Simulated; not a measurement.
This script for relaxations under a series of pressures of Ta₄O, space group P4/mmm with the program through its Python package holds a mistake.

Contents of `ta4o.xyz`:
```text
5
Lattice="3.257497 0.0 0.0 0.0 3.257497 0.0 0.0 0.0 7.409341" Properties=species:S:1:pos:R:3 pbc="T T T"
Ta    0.00000000    0.00000000    3.70467050
Ta    1.62874850    1.62874850    5.80268468
Ta    1.62874850    1.62874850    1.60665632
Ta    0.00000000    0.00000000    0.00000000
O     1.62874850    1.62874850    3.70467050
```

`run_compress.py`:
```python
"""Volume and enthalpy of Ta4O against pressure."""

import logging
import sys

import dft as az
import numpy as np
import pandas as pd

logging.basicConfig(stream=sys.stdout, format="[%(levelname)s] %(message)s")
logger = logging.getLogger("calc")
logger.setLevel(logging.INFO)

def edges_and_angles(cell):
    cell = np.asarray(cell)
    a, b, c = np.linalg.norm(cell, axis=1)
    cosines = cell[1] @ cell[2] / (b * c), cell[0] @ cell[2] / (a * c), cell[0] @ cell[1] / (a * b)
    return (a, b, c, *np.degrees(np.arccos(cosines)))


def main() -> None:
    ta4o = az.Crystal.from_extxyz("ta4o.xyz")

    base = (
        ta4o.calculation()
        .functional(az.Functional.PBESOL)
        .basis(18 * az.Ha)
        .kpoints(density=3.8)
        .occupations("fixed")
        .scf(max_iterations=60)
    )

    # H = F + PV, with 1 GPa A^3 = 1/160.21766 eV
    rows = []
    for pressure in [0, 2, 4, 6, 8]:
        res = base.relax(cell=True, pressure=pressure, max_steps=30).run(threads=1)
        cell = res.lattice.cell_ang
        n_atoms = len(res.lattice.sites)
        volume = abs(np.linalg.det(cell)) / n_atoms
        enthalpy = res.report["free_energy_ev"] / n_atoms + pressure * volume / 160.21766
        rows.append((pressure, volume, enthalpy, *edges_and_angles(cell)))
        logger.info(f"{pressure} GPa done: {volume:.4f} A^3/atom")

    table = pd.DataFrame(rows, columns=["P_GPa", "V_A3_atom", "H_eV_atom", "a", "b", "c", "alpha", "beta", "gamma"])
    print(table.round(4).to_string(index=False))
    p, v = np.array([row[0] for row in rows], float), np.array([row[1] for row in rows])
    print("mean bulk modulus between rows (GPa):", np.round(-np.diff(p) / np.diff(np.log(v)), 1))


if __name__ == "__main__":
    main()
```

`python run_compress.py` gives:
```text
RunWarning: iter 1: σ=0 fill of 29 bands saw a band overlap (occupied 18.9113 eV > unoccupied 18.3234 eV) — on an unconverged iterate often a transient of an unconverged empty band; one that stands at the close is told there (band_overlap_at_count); if the run fails to converge, the spectrum is likely genuinely metallic at σ=0 — use a smearing of finite width or the tetrahedron method (which not every kind of run takes: see the entry of scf.occupations.method in the input reference), with at least one empty band (raise scf.n_extra_bands, or leave it out; where the count is already the smallest k-point's plane-wave count, raise basis.ecutwfc first)
RunWarning: the bands overlap at the fill by count (29 filled at each k-point of a channel): the highest filled level, 19.716867 eV at k-index 4, stands 0.8767 eV over the lowest empty one, 18.840217 eV at k-index 28, so that a fill of the lowest levels lies lower and no gap is reported. A metal, or a carrier in a host's bands, wants a smearing of finite width or the tetrahedron method (`scf.occupations.method`). A defect's level that its images broaden is meant whole, and this fill is then the right one; a shifted mesh or single k-points narrow the overlap
[INFO] 0 GPa done: 15.2044 A^3/atom
[INFO] 2 GPa done: 15.0752 A^3/atom
Traceback (most recent call last):
  File "run_compress.py", line 51, in <module>
    main()
    ~~~~^^
  File "run_compress.py", line 36, in main
    res = base.relax(cell=True, pressure=pressure, max_steps=30).run(threads=1)
  ...
dft.NonConvergedError: did not converge after 60 iterations: dr2 = 1.43e-4 (threshold 5.00e-7), under the density mixer `msr1`, which `scf.mixing.algorithm: auto` chose by the deck's other keys (type `scf.mixing.algorithm: msr1` to keep it); at k-index 6, counted from 0 in this SCF's own list of k-points, the highest band that the last eigensolve's fill by count filled, 21.085380 eV, and the lowest that it left empty, 21.085670 eV, lay 2.897e-4 eV apart, the closest at any k-point: where those lie closer than the levels still move from one iteration to the next, and no symmetry of the run holds them equal, such a fill need not settle, and opposed starting moments at zero total moment, or else a narrow smearing, may settle it (`scf.occupations.method`, Limitations, in the input reference); raise `scf.max_iter`, which need not help a stalled SCF, or adjust the mixing (`scf.mixing`) or, under a smearing, its width (`scf.occupations.width`, in either direction: another width is another result); this SCF holds its density and magnetisation to the symmetry operations that it keeps, and cannot end on a state that breaks one of them: if the state sought breaks one, re-run with [...]
The last result that the run could keep is in <dir> where next_state_free_energy_ev on a file's second line is a number, the run has left its state, where lower_state_in_no_save there is true it has gone on to a lower one that no save has, where lower_state_not_kept there is true it has shown a lower one that it does not keep, where withdrawn there is true it has taken that telling back, where relaxation_convergence_pending there is true the relaxation had not been seen to end on it, where checkpoint_pending there is true a resume need not go on from it, and where ended_on there is non_converged, with further_exchange_loops ahead (goes_on_to, as later_telling there has it, where it stands), the run gives no result, that one neither; one whose goes_on_to is unconverged_end is of a structure not shown to be relaxed.
```
(Warnings from the package without file and line, shortened, repeats left out; library frames cut from the traceback.)

Why does it end like this?

The fault: fixed occupations, though the bands overlap at this level of theory. Mended:

```diff
--- before
+++ after
@@ -28,3 +28,3 @@
         .kpoints(density=3.8)
-        .occupations("fixed")
+        .occupations(az.OccupationsMethod.FERMI_DIRAC, width=100 * az.meV)
         .scf(max_iterations=60)
```

After the fix:

```console
$ python run_compress.py
[INFO] 0 GPa done: 15.1472 A^3/atom
[INFO] 2 GPa done: 15.0185 A^3/atom
[INFO] 4 GPa done: 14.8953 A^3/atom
[INFO] 6 GPa done: 14.7772 A^3/atom
[INFO] 8 GPa done: 14.6640 A^3/atom
 P_GPa  V_A3_atom  H_eV_atom      a      b      c  alpha  beta  gamma
     0    15.1472 -7957.4989 3.2108 3.2108 7.3463   90.0  90.0   90.0
     2    15.0185 -7957.3106 3.2000 3.2000 7.3332   90.0  90.0   90.0
     4    14.8953 -7957.1239 3.1896 3.1896 7.3204   90.0  90.0   90.0
     6    14.7772 -7956.9387 3.1797 3.1797 7.3077   90.0  90.0   90.0
     8    14.6640 -7956.7550 3.1702 3.1702 7.2953   90.0  90.0   90.0
mean bulk modulus between rows (GPa): [234.4 242.7 251.4 260. ]
```

What to keep in mind:
- Absolute energies stand on the zero of these potentials, so only differences at equal settings mean something.
- No spin polarisation was allowed.
- At a fixed pressure a relaxation lowers the enthalpy F + PV, while F alone can rise.
- For a metal this k-point mesh is coarse: on a finer one energies can move by several to tens of meV an atom and pressures by half a GPa or more, differences at one mesh by less.
- Spin-orbit coupling, which matters for elements this heavy, is left out.
- The structure comes from a database of computed cells and needn't be a stable or known phase.
- Symmetry holds the cell in this phase, whether or not it is the stable one at each pressure.
- Wall time of the script: 7.5 min on 1 thread of Arm Neoverse N1 (shared host), peak memory 0.55 GiB.
